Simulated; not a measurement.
# SbAs: lattice vibrations and screening, part 2 of 3

The task, for SbAs: relax the cell, relax to small forces and stress, compute its response and get the zone-centre modes.

DFT PBE+D3(BJ), scalar-relativistic, plane waves, PAW. Earlier steps stand in the parts before.

## (3) Full relaxation

input.yaml

```yaml
crystal:
  lattice:
    - [2.0327141219, 1.1735880455, 3.7165943]
    - [-2.0327141219, 1.1735880455, 3.7165943]
    - [0.0, -2.3471760909, 3.7165943]
  atoms:
    - { symbol: Sb, position: [0.22909841, 0.22909841, 0.22909841] }
    - { symbol: As, position: [0.77089959, 0.77089959, 0.77089959] }
basis:
  ecutwfc: 420
kpoints:
  mp_grid: { grid: [6, 6, 6] }
hamiltonian:
  xc: pbe
  dispersion: d3bj
scf:
  occupations: { method: gaussian, width: 0.1 }
output:
  forces: true
  stress: true
  eigenvalues: true
  write_density: true
  write_potential: true
  elf: true
  volumetric_format: npy
relax:
  adjacent_minimum: "off"
  f_tol: 0.005
  max_steps: 80
  cell: { stress_tol: 0.05 }
```

Started as:

```bash
> dft run input.yaml --threads 1 --pin off --max-ram 2560MiB --backend cpu --events-out ev --progress --plain --runs-dir out
```

The program printed:

```text
Warning: RAYON_NUM_THREADS=1 ignored (pool sized by the plan → 1); use --threads N
Engine: dft, x86_64-unknown-linux-gnu
Pseudopotentials: kind: paw
Pseudopotential: Sb, paw, valence charge 15, recommended cutoff 420 eV (normal), Sb.paw
Pseudopotential: As, paw, valence charge 15, recommended cutoff 420 eV (normal), As.paw
Functional definition: PBE
  parameter kappa = 0.804
  parameter beta = 0.06672455060314922
  exchange = pbe_x(kappa = kappa, mu = beta*pi^2/3)
  correlation = pbe_c(beta = beta)
Crystal: 2 atoms, lattice volume = 53.197 Å³
Basis set: ecut = 420 eV, 1027 PW (Γ), exchange–correlation on 60×60×60 points (8 copies of the dense FFT grid, shifted against one another)
Bands: 19, of which v1, the nominal top of the filled ones, is band 15 counted from 1 (14 counted from 0)
Symmetry: 6 space group operations
Space group: R3m (ITA 160), of the structure as read, at distance tolerance 3.8e-5 Å
k-points: 32 of 216 (time reversal used)
Non-local potential: Sb, projectors of the file, l = 0: 2, l = 1: 2, l = 2: 2, l = 3: 2
Non-local potential: As, projectors of the file, l = 0: 2, l = 1: 2, l = 2: 3, l = 3: 1
PAW form: soft (Blöchl's): semilocal exchange-correlation on the pseudo side does not see the compensation charge
PAW one-centre angular grid: Sb, 590 points (default); XC on 64 Gauss nodes
PAW one-centre angular grid: As, 590 points (default); XC on 64 Gauss nodes
Initial density: superposition of atomic densities (neutral atoms: chi_scale 0, normalization atom), corrected by the library's trained network
Initial wavefunctions: pseudopotential atomic-orbital guess
Functional: x = pbe(κ = 0.804, μ = 0.2195149727645171), c = pbe(β = 0.06672455060314922)
SCF iter   1: F=—  HF=-11341.540622 eV  |F-HF|=—  |Δ(HF+E_count)|=         —  Δρ=1.76e-3  dr2=2.53e-3  ethr=1.77e-3  ⟨swp⟩=5.5  Hψ=2952  notcnv=0
preconditioner: auto → none  [insulator: Δε(μ)=0.536 eV  Ē_g=9.241 eV  σ=0.100 eV  W_gap=0.51  n_scr=14 (ndim 8)  ℏωp=16.1 eV  f_vac=0.006  D(μ)=0.34/eV (n_scr^D=0)  ε∞_Penn≈4.0]
SCF iter   2: F=—  HF=-11341.539460 eV  |F-HF|=—  |Δ(HF+E_count)|=   1.16e-3  Δρ=8.06e-4  dr2=5.10e-4  ethr=8.44e-6  ⟨swp⟩=2.8  Hψ=1383  notcnv=0
SCF iter   3: F=—  HF=-11341.539486 eV  |F-HF|=—  |Δ(HF+E_count)|=   2.66e-5  Δρ=2.92e-4  dr2=5.59e-5  ethr=1.70e-6  ⟨swp⟩=2.9  Hψ=1089  notcnv=0
SCF iter   4: F=—  HF=-11341.539481 eV  |F-HF|=—  |Δ(HF+E_count)|=   5.74e-6  Δρ=8.28e-5  dr2=2.95e-6  ethr=1.86e-7  ⟨swp⟩=2.6  Hψ=1080  notcnv=0
SCF iter   5: F=—  HF=-11341.539482 eV  |F-HF|=—  |Δ(HF+E_count)|=   1.06e-6  Δρ=2.23e-5  dr2=1.56e-7  ethr=9.84e-9  ⟨swp⟩=2.0  Hψ=1080  notcnv=0
SCF iter   6: F=-11341.539482 eV  HF=-11341.539482 eV  |F-HF|=2.60e-8  |Δ(HF+E_count)|=   2.98e-7  Δρ=7.32e-6  dr2=1.54e-8  ethr=3.33e-10  ⟨swp⟩=9.9  Hψ=4199  notcnv=0
SCF 1 converged in 6 iterations: F = -11341.539482 eV  dr2 = 1.54e-8
relax step   1: F+E_penalty+E_count = -11341.53948197 eV  Δ(F+E_penalty+E_count) = +0.000e0 eV  max|allowed force component| = 1.114e-1 eV/Å  Δτ_max = 0.0000 Å  P = -1.687 GPa  Ω = 53.197 Å³  (6 SCF iters, dr2 threshold 1.00e-7 eV, accepted)
Crystal: 2 atoms, lattice volume = 48.633 Å³
Basis set: ecut = 420 eV, 953 PW (Γ), exchange–correlation on 60×60×60 points (8 copies of the dense FFT grid, shifted against one another)
Initial density: handed on by an earlier stage of this run
Initial wavefunctions: those handed on with the density
iter 1 solved again at ethr=2.09e-5 eV; its pass at ethr=3.10e-3 eV (dr2=6.26e-3 eV) is discarded
SCF iter   1: F=—  HF=-11341.549797 eV  |F-HF|=—  |Δ(HF+E_count)|=         —  Δρ=4.03e-3  dr2=6.22e-3  ethr=2.09e-5  ⟨swp⟩=2.1  Hψ=3771  notcnv=0
preconditioner: auto → none  [insulator: Δε(μ)=0.384 eV  Ē_g=9.603 eV  σ=0.100 eV  W_gap=0.50  n_scr=14 (ndim 8)  ℏωp=16.8 eV  f_vac=0.000  D(μ)=0.32/eV (n_scr^D=0)  ε∞_Penn≈4.1]
SCF iter   2: F=—  HF=-11341.548945 eV  |F-HF|=—  |Δ(HF+E_count)|=   8.52e-4  Δρ=1.88e-3  dr2=1.21e-3  ethr=2.07e-5  ⟨swp⟩=2.8  Hψ=940  notcnv=0
SCF iter   3: F=—  HF=-11341.548961 eV  |F-HF|=—  |Δ(HF+E_count)|=   1.61e-5  Δρ=5.11e-4  dr2=1.33e-4  ethr=4.03e-6  ⟨swp⟩=2.6  Hψ=829  notcnv=0
SCF iter   4: F=—  HF=-11341.548950 eV  |F-HF|=—  |Δ(HF+E_count)|=   1.10e-5  Δρ=8.62e-5  dr2=2.96e-6  ethr=4.43e-7  ⟨swp⟩=2.0  Hψ=877  notcnv=0
iter 5 did not close the SCF: its close was put off for the readings that it lacked (scf_convergence_deferred on its scf_iter line)
SCF iter   5: F=-11341.548952 eV  HF=-11341.548951 eV  |F-HF|=1.58e-7  |Δ(HF+E_count)|=   1.67e-6  Δρ=2.19e-5  dr2=1.14e-7  ethr=9.87e-9  ⟨swp⟩=2.0  Hψ=781  notcnv=0
SCF iter   6: F=-11341.548952 eV  HF=-11341.548952 eV  |F-HF|=7.12e-9  |Δ(HF+E_count)|=   1.89e-7  Δρ=4.31e-6  dr2=5.09e-9  ethr=3.80e-10  ⟨swp⟩=6.6  Hψ=4119  notcnv=0
SCF 2 converged in 6 iterations: F = -11341.548952 eV  dr2 = 5.09e-9
relax step   2: F+E_penalty+E_count = -11341.54895166 eV  Δ(F+E_penalty+E_count) = -9.470e-3 eV  max|allowed force component| = 1.530e-1 eV/Å  Δτ_max = 0.0682 Å  P = +1.859 GPa  Ω = 48.633 Å³  energy of the carried Pulay correction = +8.711e-4 eV  (6 SCF iters, dr2 threshold 2.00e-7 eV, accepted)
Crystal: 2 atoms, lattice volume = 50.502 Å³
Basis set: ecut = 420 eV, 983 PW (Γ), exchange–correlation on 60×60×60 points (8 copies of the dense FFT grid, shifted against one another)
iter 1 solved again at ethr=4.57e-6 eV; its pass at ethr=3.10e-3 eV (dr2=1.37e-3 eV) is discarded
SCF iter   1: F=—  HF=-11341.566210 eV  |F-HF|=—  |Δ(HF+E_count)|=         —  Δρ=1.73e-3  dr2=1.44e-3  ethr=4.57e-6  ⟨swp⟩=2.0  Hψ=4011  notcnv=0
preconditioner: auto → none  [insulator: Δε(μ)=0.347 eV  Ē_g=9.438 eV  σ=0.100 eV  W_gap=0.50  n_scr=14 (ndim 8)  ℏωp=16.5 eV  f_vac=0.002  D(μ)=0.31/eV (n_scr^D=0)  ε∞_Penn≈4.1]
SCF iter   2: F=—  HF=-11341.566017 eV  |F-HF|=—  |Δ(HF+E_count)|=   1.93e-4  Δρ=8.12e-4  dr2=2.46e-4  ethr=4.57e-6  ⟨swp⟩=2.0  Hψ=716  notcnv=0
SCF iter   3: F=—  HF=-11341.566041 eV  |F-HF|=—  |Δ(HF+E_count)|=   2.46e-5  Δρ=2.16e-4  dr2=2.22e-5  ethr=8.20e-7  ⟨swp⟩=2.5  Hψ=805  notcnv=0
SCF iter   4: F=—  HF=-11341.566044 eV  |F-HF|=—  |Δ(HF+E_count)|=   2.64e-6  Δρ=3.21e-5  dr2=4.09e-7  ethr=7.41e-8  ⟨swp⟩=2.3  Hψ=813  notcnv=0
iter 5 did not close the SCF: its close was put off for the readings that it lacked (scf_convergence_deferred on its scf_iter line)
SCF iter   5: F=-11341.566045 eV  HF=-11341.566044 eV  |F-HF|=2.93e-8  |Δ(HF+E_count)|=   4.13e-7  Δρ=7.96e-6  dr2=1.33e-8  ethr=1.36e-9  ⟨swp⟩=2.1  Hψ=795  notcnv=0
SCF iter   6: F=-11341.566045 eV  HF=-11341.566045 eV  |F-HF|=9.64e-11  |Δ(HF+E_count)|=   3.41e-8  Δρ=1.37e-6  dr2=6.02e-10  ethr=4.44e-11  ⟨swp⟩=6.0  Hψ=3736  notcnv=0
SCF 3 converged in 6 iterations: F = -11341.566045 eV  dr2 = 6.02e-10
relax step   3: F+E_penalty+E_count = -11341.56604451 eV  Δ(F+E_penalty+E_count) = -1.709e-2 eV  max|allowed force component| = 9.738e-3 eV/Å  Δτ_max = 0.0303 Å  P = -0.045 GPa  Ω = 50.502 Å³  energy of the carried Pulay correction = +5.051e-4 eV  (6 SCF iters, dr2 threshold 2.00e-7 eV, accepted)
Crystal: 2 atoms, lattice volume = 50.342 Å³
Basis set: ecut = 420 eV, 965 PW (Γ), exchange–correlation on 60×60×60 points (8 copies of the dense FFT grid, shifted against one another)
iter 1 solved again at ethr=6.24e-8 eV; its pass at ethr=3.10e-3 eV (dr2=1.87e-5 eV) is discarded
SCF iter   1: F=—  HF=-11341.566392 eV  |F-HF|=—  |Δ(HF+E_count)|=         —  Δρ=2.37e-4  dr2=2.13e-5  ethr=6.24e-8  ⟨swp⟩=3.0  Hψ=3915  notcnv=0
preconditioner: auto → none  [insulator: Δε(μ)=0.311 eV  Ē_g=9.451 eV  σ=0.100 eV  W_gap=0.50  n_scr=14 (ndim 8)  ℏωp=16.5 eV  f_vac=0.001  D(μ)=0.32/eV (n_scr^D=0)  ε∞_Penn≈4.1]
SCF iter   2: F=—  HF=-11341.566390 eV  |F-HF|=—  |Δ(HF+E_count)|=   1.52e-6  Δρ=1.16e-4  dr2=4.96e-6  ethr=6.24e-8  ⟨swp⟩=1.0  Hψ=608  notcnv=0
iter 3 did not close the SCF: its close was put off for the readings that it lacked (scf_convergence_deferred on its scf_iter line)
SCF iter   3: F=-11341.566391 eV  HF=-11341.566391 eV  |F-HF|=5.16e-8  |Δ(HF+E_count)|=   3.62e-7  Δρ=1.37e-5  dr2=1.02e-7  ethr=1.65e-8  ⟨swp⟩=2.0  Hψ=725  notcnv=0
iter 4 did not close the SCF: its close was put off for the readings that it lacked (scf_convergence_deferred on its scf_iter line)
SCF iter   4: F=-11341.566391 eV  HF=-11341.566391 eV  |F-HF|=2.02e-9  |Δ(HF+E_count)|=  1.42e-10  Δρ=5.39e-6  dr2=1.04e-8  ethr=3.40e-10  ⟨swp⟩=2.0  Hψ=929  notcnv=0
iter 5 did not close the SCF: its close was put off for the readings that it lacked (scf_convergence_deferred on its scf_iter line)
SCF iter   5: F=-11341.566391 eV  HF=-11341.566391 eV  |F-HF|=2.44e-10  |Δ(HF+E_count)|=   1.50e-9  Δρ=1.26e-6  dr2=4.83e-10  ethr=3.46e-11  ⟨swp⟩=2.9  Hψ=1077  notcnv=0
SCF iter   6: F=-11341.566391 eV  HF=-11341.566391 eV  |F-HF|=3.64e-12  |Δ(HF+E_count)|=  3.69e-10  Δρ=2.82e-7  dr2=4.54e-11  ethr=1.61e-12  ⟨swp⟩=4.6  Hψ=3194  notcnv=0
SCF 4 converged in 6 iterations: F = -11341.566391 eV  dr2 = 4.54e-11
relax step   4: F+E_penalty+E_count = -11341.56639086 eV  Δ(F+E_penalty+E_count) = -3.463e-4 eV  max|allowed force component| = 1.009e-2 eV/Å  Δτ_max = 0.0023 Å  P = +0.044 GPa  Ω = 50.342 Å³  energy of the carried Pulay correction = +5.359e-4 eV  (6 SCF iters, dr2 threshold 1.92e-7 eV, accepted)
Crystal: 2 atoms, lattice volume = 50.551 Å³
iter 1 solved again at ethr=1.26e-6 eV; its pass at ethr=3.10e-3 eV (dr2=3.78e-4 eV) is discarded
SCF iter   1: F=—  HF=-11341.563695 eV  |F-HF|=—  |Δ(HF+E_count)|=         —  Δρ=9.01e-4  dr2=3.50e-4  ethr=1.26e-6  ⟨swp⟩=2.0  Hψ=3517  notcnv=0
preconditioner: auto → none  [insulator: Δε(μ)=0.278 eV  Ē_g=9.402 eV  σ=0.100 eV  W_gap=0.50  n_scr=14 (ndim 8)  ℏωp=16.5 eV  f_vac=0.002  D(μ)=0.31/eV (n_scr^D=0)  ε∞_Penn≈4.1]
SCF iter   2: F=—  HF=-11341.563628 eV  |F-HF|=—  |Δ(HF+E_count)|=   6.70e-5  Δρ=4.12e-4  dr2=5.02e-5  ethr=1.17e-6  ⟨swp⟩=2.6  Hψ=826  notcnv=0
SCF iter   3: F=—  HF=-11341.563627 eV  |F-HF|=—  |Δ(HF+E_count)|=   8.08e-7  Δρ=9.34e-5  dr2=3.63e-6  ethr=1.67e-7  ⟨swp⟩=2.3  Hψ=1044  notcnv=0
SCF iter   4: F=—  HF=-11341.563625 eV  |F-HF|=—  |Δ(HF+E_count)|=   1.59e-6  Δρ=2.03e-5  dr2=1.07e-7  ethr=1.21e-8  ⟨swp⟩=2.5  Hψ=1087  notcnv=0
iter 5 did not close the SCF: its close was put off for the readings that it lacked (scf_convergence_deferred on its scf_iter line)
SCF iter   5: F=-11341.563625 eV  HF=-11341.563625 eV  |F-HF|=1.85e-9  |Δ(HF+E_count)|=   3.77e-8  Δρ=4.02e-6  dr2=3.72e-9  ethr=3.56e-10  ⟨swp⟩=2.1  Hψ=755  notcnv=0
SCF iter   6: F=-11341.563625 eV  HF=-11341.563625 eV  |F-HF|=8.91e-11  |Δ(HF+E_count)|=   2.67e-9  Δρ=6.31e-7  dr2=8.99e-11  ethr=1.24e-11  ⟨swp⟩=5.2  Hψ=3527  notcnv=0
SCF 5 converged in 6 iterations: F = -11341.563625 eV  dr2 = 8.99e-11
relax step   5: F+E_penalty+E_count = -11341.56362536 eV  Δ(F+E_penalty+E_count) = +2.765e-3 eV  max|allowed force component| = 1.686e-1 eV/Å  Δτ_max = 0.0150 Å  P = -0.697 GPa  Ω = 50.551 Å³  energy of the carried Pulay correction = +4.956e-4 eV  (6 SCF iters, dr2 threshold 7.06e-9 eV, rejected (line search))
Crystal: 2 atoms, lattice volume = 50.348 Å³
iter 1 solved again at ethr=1.10e-6 eV; its pass at ethr=3.10e-3 eV (dr2=3.29e-4 eV) is discarded
SCF iter   1: F=—  HF=-11341.566464 eV  |F-HF|=—  |Δ(HF+E_count)|=         —  Δρ=8.39e-4  dr2=3.03e-4  ethr=1.10e-6  ⟨swp⟩=2.0  Hψ=3489  notcnv=0
preconditioner: auto → none  [insulator: Δε(μ)=0.305 eV  Ē_g=9.449 eV  σ=0.100 eV  W_gap=0.50  n_scr=14 (ndim 8)  ℏωp=16.5 eV  f_vac=0.001  D(μ)=0.32/eV (n_scr^D=0)  ε∞_Penn≈4.1]
SCF iter   2: F=—  HF=-11341.566403 eV  |F-HF|=—  |Δ(HF+E_count)|=   6.10e-5  Δρ=3.83e-4  dr2=4.30e-5  ethr=1.01e-6  ⟨swp⟩=2.4  Hψ=792  notcnv=0
SCF iter   3: F=—  HF=-11341.566402 eV  |F-HF|=—  |Δ(HF+E_count)|=   1.06e-6  Δρ=8.49e-5  dr2=2.83e-6  ethr=1.43e-7  ⟨swp⟩=2.5  Hψ=978  notcnv=0
SCF iter   4: F=—  HF=-11341.566401 eV  |F-HF|=—  |Δ(HF+E_count)|=   1.06e-6  Δρ=1.86e-5  dr2=8.74e-8  ethr=9.44e-9  ⟨swp⟩=2.1  Hψ=1087  notcnv=0
SCF iter   5: F=—  HF=-11341.566401 eV  |F-HF|=—  |Δ(HF+E_count)|=   2.77e-8  Δρ=3.76e-6  dr2=2.66e-9  ethr=2.91e-10  ⟨swp⟩=3.0  Hψ=1089  notcnv=0
SCF iter   6: F=—  HF=-11341.566401 eV  |F-HF|=—  |Δ(HF+E_count)|=   2.25e-9  Δρ=5.52e-7  dr2=8.68e-11  ethr=8.86e-12  ⟨swp⟩=2.0  Hψ=1089  notcnv=0
SCF iter   7: F=-11341.566401 eV  HF=-11341.566401 eV  |F-HF|=7.28e-12  |Δ(HF+E_count)|=  7.46e-11  Δρ=1.69e-7  dr2=8.35e-12  ethr=1.00e-12  ⟨swp⟩=6.2  Hψ=2829  notcnv=0
SCF 6 converged in 7 iterations: F = -11341.566401 eV  dr2 = 8.35e-12
relax step   6: F+E_penalty+E_count = -11341.56640114 eV  Δ(F+E_penalty+E_count) = -1.029e-5 eV  max|allowed force component| = 6.516e-4 eV/Å  Δτ_max = 0.0010 Å  P = -0.001 GPa  Ω = 50.348 Å³  energy of the carried Pulay correction = +5.347e-4 eV  (7 SCF iters, accepted)
Initial wavefunctions: pseudopotential atomic-orbital guess (no wavefunctions were taken with the density)
iter 1 solved again at ethr=2.38e-7 eV; its pass at ethr=3.10e-3 eV (dr2=7.14e-5 eV) is discarded
SCF iter   1: F=—  HF=-11341.565881 eV  |F-HF|=—  |Δ(HF+E_count)|=         —  Δρ=5.07e-5  dr2=1.74e-7  ethr=2.38e-7  ⟨swp⟩=2.8  Hψ=4393  notcnv=0
SCF iter   2: F=—  HF=-11341.565880 eV  |F-HF|=—  |Δ(HF+E_count)|=   6.68e-7  Δρ=2.64e-5  dr2=5.75e-8  ethr=5.82e-10  ⟨swp⟩=2.0  Hψ=1089  notcnv=0
SCF iter   3: F=—  HF=-11341.565880 eV  |F-HF|=—  |Δ(HF+E_count)|=   1.54e-7  Δρ=7.10e-6  dr2=3.55e-9  ethr=1.92e-10  ⟨swp⟩=2.0  Hψ=769  notcnv=0
SCF iter   4: F=—  HF=-11341.565880 eV  |F-HF|=—  |Δ(HF+E_count)|=   1.41e-8  Δρ=8.72e-7  dr2=1.49e-10  ethr=1.18e-11  ⟨swp⟩=2.0  Hψ=1089  notcnv=0
iter 5 did not close the SCF: its close was put off for the readings that it lacked (scf_convergence_deferred on its scf_iter line)
SCF iter   5: F=-11341.565880 eV  HF=-11341.565880 eV  |F-HF|=1.09e-11  |Δ(HF+E_count)|=  1.75e-10  Δρ=1.55e-7  dr2=1.26e-11  ethr=1.00e-12  ⟨swp⟩=2.8  Hψ=890  notcnv=0
SCF iter   6: F=-11341.565880 eV  HF=-11341.565880 eV  |F-HF|=7.28e-12  |Δ(HF+E_count)|=  3.64e-12  Δρ=2.72e-8  dr2=2.75e-13  ethr=1.00e-12  ⟨swp⟩=4.6  Hψ=2397  notcnv=0
SCF 7 converged in 6 iterations: F = -11341.565880 eV  dr2 = 2.75e-13
relax step   7: F+E_penalty+E_count = -11341.56588006 eV  Δ(F+E_penalty+E_count) = +5.211e-4 eV  max|allowed force component| = 6.113e-4 eV/Å  Δτ_max = 0.0000 Å  P = -0.001 GPa  Ω = 50.348 Å³  stress off target by 2.84e-3 GPa  SCF on the basis re-selected at this cell (its energy is not comparable with the rows above)  (6 SCF iters)
basis re-selected at this cell: Δ(F+E_penalty+E_count) = +5.211e-4 eV, ΔP = -0.000 GPa vs the last step (what re-selecting the basis moved, of the pressure what is left beyond the Pulay correction that the steps carried, after the strain that the cell walked since its last selection, with what the two solves' SCF thresholds leave and, on support functions, any second-order correction that the steps lacked; it is no measure of the basis error at this ecutwfc). This SCF's stress stands 2.84e-3 GPa from its target on what of the cell is left free (relax.cell.stress_tol is 5.00e-2 GPa) and its largest allowed force component is 6.11e-4 eV/Å (relax.f_tol is 5.00e-3 eV/Å): within both
SCF converged after 6 iterations
Free energy (F): -11341.565880 eV
Harris-Foulkes:  -11341.565880 eV  (|F-HF|=7.28e-12)
Internal energy: -11341.564301 eV  (E = F + TS)
E sigma→0 (E₀):  -11341.565091 eV
Entropy (-TS):   -0.001579 eV (-0.789 meV/atom)
Fermi energy:    10.753039 eV
--- Per-component energies (eV) ---
  E_band       = -392.012465
  E_kinetic    = 309.861082
  E_local      = -3237.883606  (includes V_loc(G=0)·N_el)
  E_nonlocal   = -308.707687
  E_hartree    = 1640.759266
  E_xc         = -218.031834
  E_vxc        = -175.934063  (∫ρ·V_xc dr)
  E_paw        = -6409.643155  (= ΣΔE_a)
  E_vpaw       = -260.866733  (= ΣTr[D̂ρ^β])
  E_aug_tail   = 0.000006  (compensation charges beyond the density's cutoff)
  E_ewald      = -3117.002797
  E_disp       = -0.915576  (pairwise vdW)
  E_smearing   = -0.001579  (= −TS)
  E_closure    = 0.000000  (closes the sum)
  Σ components = -11341.565880   (vs F -11341.565880, Δ=0.00e0)
--- Forces (eV/Å), atoms counted from 1 ---
  atom   1  Sb     0.00000000    -0.00000000    -0.00061127
  atom   2  As     0.00000000     0.00000000     0.00061126
  max |Σ_I F_I| component: 1.79e-8 eV/Å
--- Stress (GPa, compression-positive) ---
       -0.000492      -0.000000      -0.000000
       -0.000000      -0.000492      -0.000000
       -0.000000      -0.000000      -0.002840
  P = ⅓ Tr σ = -0.0013 GPa (-0.013 kbar)
--- Band table (eV; the first three rows and the last of 32) ---
  k-point 0: bands = ["-25.2535", "-25.2535", "-25.2421", "-25.2421", "-25.2359", "-18.7456", "-18.7456", "-18.7184", "-18.7184", "-18.7116", "-3.1600", "5.5139", "8.5185", "8.7821", "8.7821", "13.0647", "13.8233", "13.8233", "16.4959"]
  k-point 1: bands = ["-25.2533", "-25.2531", "-25.2420", "-25.2420", "-25.2357", "-18.7461", "-18.7434", "-18.7193", "-18.7191", "-18.7100", "-2.8298", "4.2858", "8.5415", "8.6988", "9.2211", "12.7573", "13.0335", "13.0943", "15.8428"]
  k-point 2: bands = ["-25.2531", "-25.2525", "-25.2419", "-25.2418", "-25.2354", "-18.7476", "-18.7394", "-18.7208", "-18.7203", "-18.7067", "-1.8778", "2.1260", "8.5800", "8.5923", "9.7840", "11.5076", "11.7610", "11.9150", "17.0280"]
  k-point 31: bands = ["-25.2533", "-25.2533", "-25.2413", "-25.2413", "-25.2356", "-18.7476", "-18.7476", "-18.7154", "-18.7154", "-18.7096", "-1.5571", "1.1237", "9.2111", "9.2111", "10.1330", "11.0584", "11.0584", "12.0500", "18.4167"]
--- Relaxed structure (6 steps of the walk, 5 accepted, 1 SCFs on fresh bases) ---
  F+E_penalty+E_count = -11341.56588006 eV   max|allowed force component| = 6.113e-4 eV/Å   (the final SCF, on the basis selected at the relaxed cell)
  cell:  # Å, volume = 50.3484 Å³
    - [2.0262391848057155, 1.1698497388060227, 3.540087423132551]
    - [-2.0262391848057155, 1.1698497388060227, 3.540087423132551]
    - [2.637721710354588e-33, -2.3396994775644204, 3.5400874231482895]
  atoms:
    - { symbol: Sb, position: [0.23279432539645178, 0.23279432539645178, 0.23279432539645176] }
    - { symbol: As, position: [0.7672036746035484, 0.7672036746035484, 0.7672036746035483] }
```

It took 26 s on 1 thread of Intel Xeon Platinum 8488C (Sapphire Rapids), shared host; peak memory 0.43 GiB.

Step by step:

```
step  E - E(step 1) (eV/cell)  largest force component (eV/Å)  pressure (GPa)  volume (Å³)
   1                   0.0000                          0.1114           -1.69        53.20
   2                  -0.0095                          0.1530            1.86        48.63
   3                  -0.0266                          0.0097           -0.04        50.50
   4                  -0.0269                          0.0101            0.04        50.34
   5                  -0.0241                          0.1686           -0.70        50.55
   6                  -0.0269                          0.0007            0.00        50.35
   7                  -0.0264                          0.0006            0.00        50.35
```

Step 1 is the start. Step 7 repeats the geometry before it on a plane-wave basis chosen anew for that cell, so its energy need not be comparable with the rows above. Step 5 was tried and not accepted.

Lengths and angles in the start's conventional setting:

|  | before | after | change |
| --- | --- | --- | --- |
| a (Å) | 4.065 | 4.052 | -0.3 % |
| b (Å) | 4.065 | 4.052 | -0.3 % |
| c (Å) | 11.150 | 10.620 | -4.7 % |
| volume (Å³/atom) | 26.60 | 25.17 | -5.4 % |
| shortest distance (Å) | 2.729 | 2.729 | 0.0 % |
| space group (0.01 Å) | R3m | R3m | same |

Forces and stress were held to the start's 6 operations: a distortion of lower symmetry was not tested.

The maps below are laid out on this run's own conventional cell (a, b, c = 4.052, 4.052, 10.620 Å).

Density in a lattice plane of the grid's cell (edges 4.05 and 10.62 Å, at 0.333 of the third edge), which holds Sb and As.

Values in e/Å³, 12 rows by 6 columns:
```
 0.17  0.30  0.18  0.07  0.05  0.07
 0.23  0.40  0.23  0.07  0.03  0.07
 0.19  0.32  0.19  0.07  0.05  0.08
 0.12  0.11  0.12  0.24  0.39  0.24
 0.18  0.08  0.18  1.65 22.95  1.85
 0.23  0.19  0.23  0.52  1.48  0.52
 0.19  0.29  0.19  0.11  0.10  0.11
 0.12  0.18  0.12  0.05  0.03  0.05
 0.18  0.26  0.18  0.11  0.10  0.11
 0.23  0.18  0.23  0.59  1.90  0.60
 0.19  0.08  0.19  1.82 16.95  1.99
 0.11  0.10  0.12  0.26  0.44  0.26
```
Columns run along the first of these edges and rows up along the second, over one cell in 6 and 12 even steps from the bottom left corner. Atoms in the plane (fractional): Sb at (0.67, 0.10), As at (0.67, 0.57).

ELF in the same plane.

Ten even steps from ' ' (0.00) to '@' (0.73):
```
==**##++::::====--::
**%%%%##==..    ..::
**%%@@##==..    ..--
****##**==..    ..--
++++++++--........--
==++**==----****==--
--::::::++@@@@@@@@**
++....--%%%%++==%%%%
**--::++%%%%----**%%
**++++**%%%%####%%%%
++++++++++********++
++++++++--::....::--
--==++==::        ..
--++++==::..      ..
**####**==--------==
**######**++====++**
**++++**++==....--++
++::::==++--    ..==
==....--++++::..==++
::::--::==##****##++
```
Columns run along the first of these edges and rows up along the second, over one cell in 10 and 20 even steps from the bottom left corner. Atoms in the plane (fractional): Sb at (0.67, 0.10), As at (0.67, 0.57).

Both are smooth fields of the valence electrons: close to the nuclei they are not physical.

The highest ELF values outside the cores: 0.74 beside As, off the lines to its neighbours, 0.9 Å from As; 0.70 on the As–Sb line, 1.2 Å from As; 0.59 beside Sb, off the lines to its neighbours, 1.3 Å from Sb.

(Part 2 of 3 ends here.)
